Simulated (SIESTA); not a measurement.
TeAs under changes of volume

One of the cells (26.659 Å³/atom); the others are scaled copies at fixed shape and fractional positions:

```
Te As
1.0
     0.00000    2.98732    2.98732
     2.98732    0.00000    2.98732
     2.98732    2.98732    0.00000
Te As
1 1
Direct
  0.50000 0.50000 0.50000
  0.00000 0.00000 0.00000
```

The cell comes from a database or a generator and needn't be the stable form of this composition.

```yaml
Program: SIESTA 5.4.2
Functional: PBEsol
Potentials_or_basis: PseudoDojo 0.4 standard (PBEsol files)
Basis: DZP (energy shift 0.003 Ry; two zetas on semicore shells)
Grid_cutoff: 500 Ry
Energy_shift: 0.003 Ry
k_mesh: 8 × 8 × 8
Occupations: fermi-dirac, width 0.05 eV
Spin: no spin polarisation
```

```tsv
volume (Å³/atom)	energy over the lowest point (meV/atom)	pressure (GPa)
24.568	11.90	3.6
25.091	3.13	1.8
25.614	0.00	0.1
26.659	7.92	-2.5
27.182	?	?
27.705	31.46	-4.6
```

Q: What does the run at 27.182 Å³/atom give?

A: Energy over the lowest point 17.93 meV/atom; pressure -3.6 GPa.

Worked out: A Birch-Murnaghan fit of order 3 (a polynomial in V^(-2/3)) to the other rows has its minimum at 25.68 Å³/atom with B0 = V·E''(V) = 73 GPa and B' = 5.0. It gives 17.97 meV/atom at 27.182 Å³/atom, against the run's 17.93, and -dE/dV = -3.6 GPa, against -3.6.

Energies are extrapolated to zero smearing.

Caveats: the basis of atomic orbitals isn't converged, which shifts pressures, moduli and gaps.

Timing: 6 timed runs behind this (PBEsol single point; inputs of 2 atoms) took 18 to 21 s of wall time each (median 19 s), on one thread of Arm Neoverse V2. Launch command of the longest: `siesta TeAs.fdf > TeAs.out 2>&1`. The hosts were shared, so the times are rough.
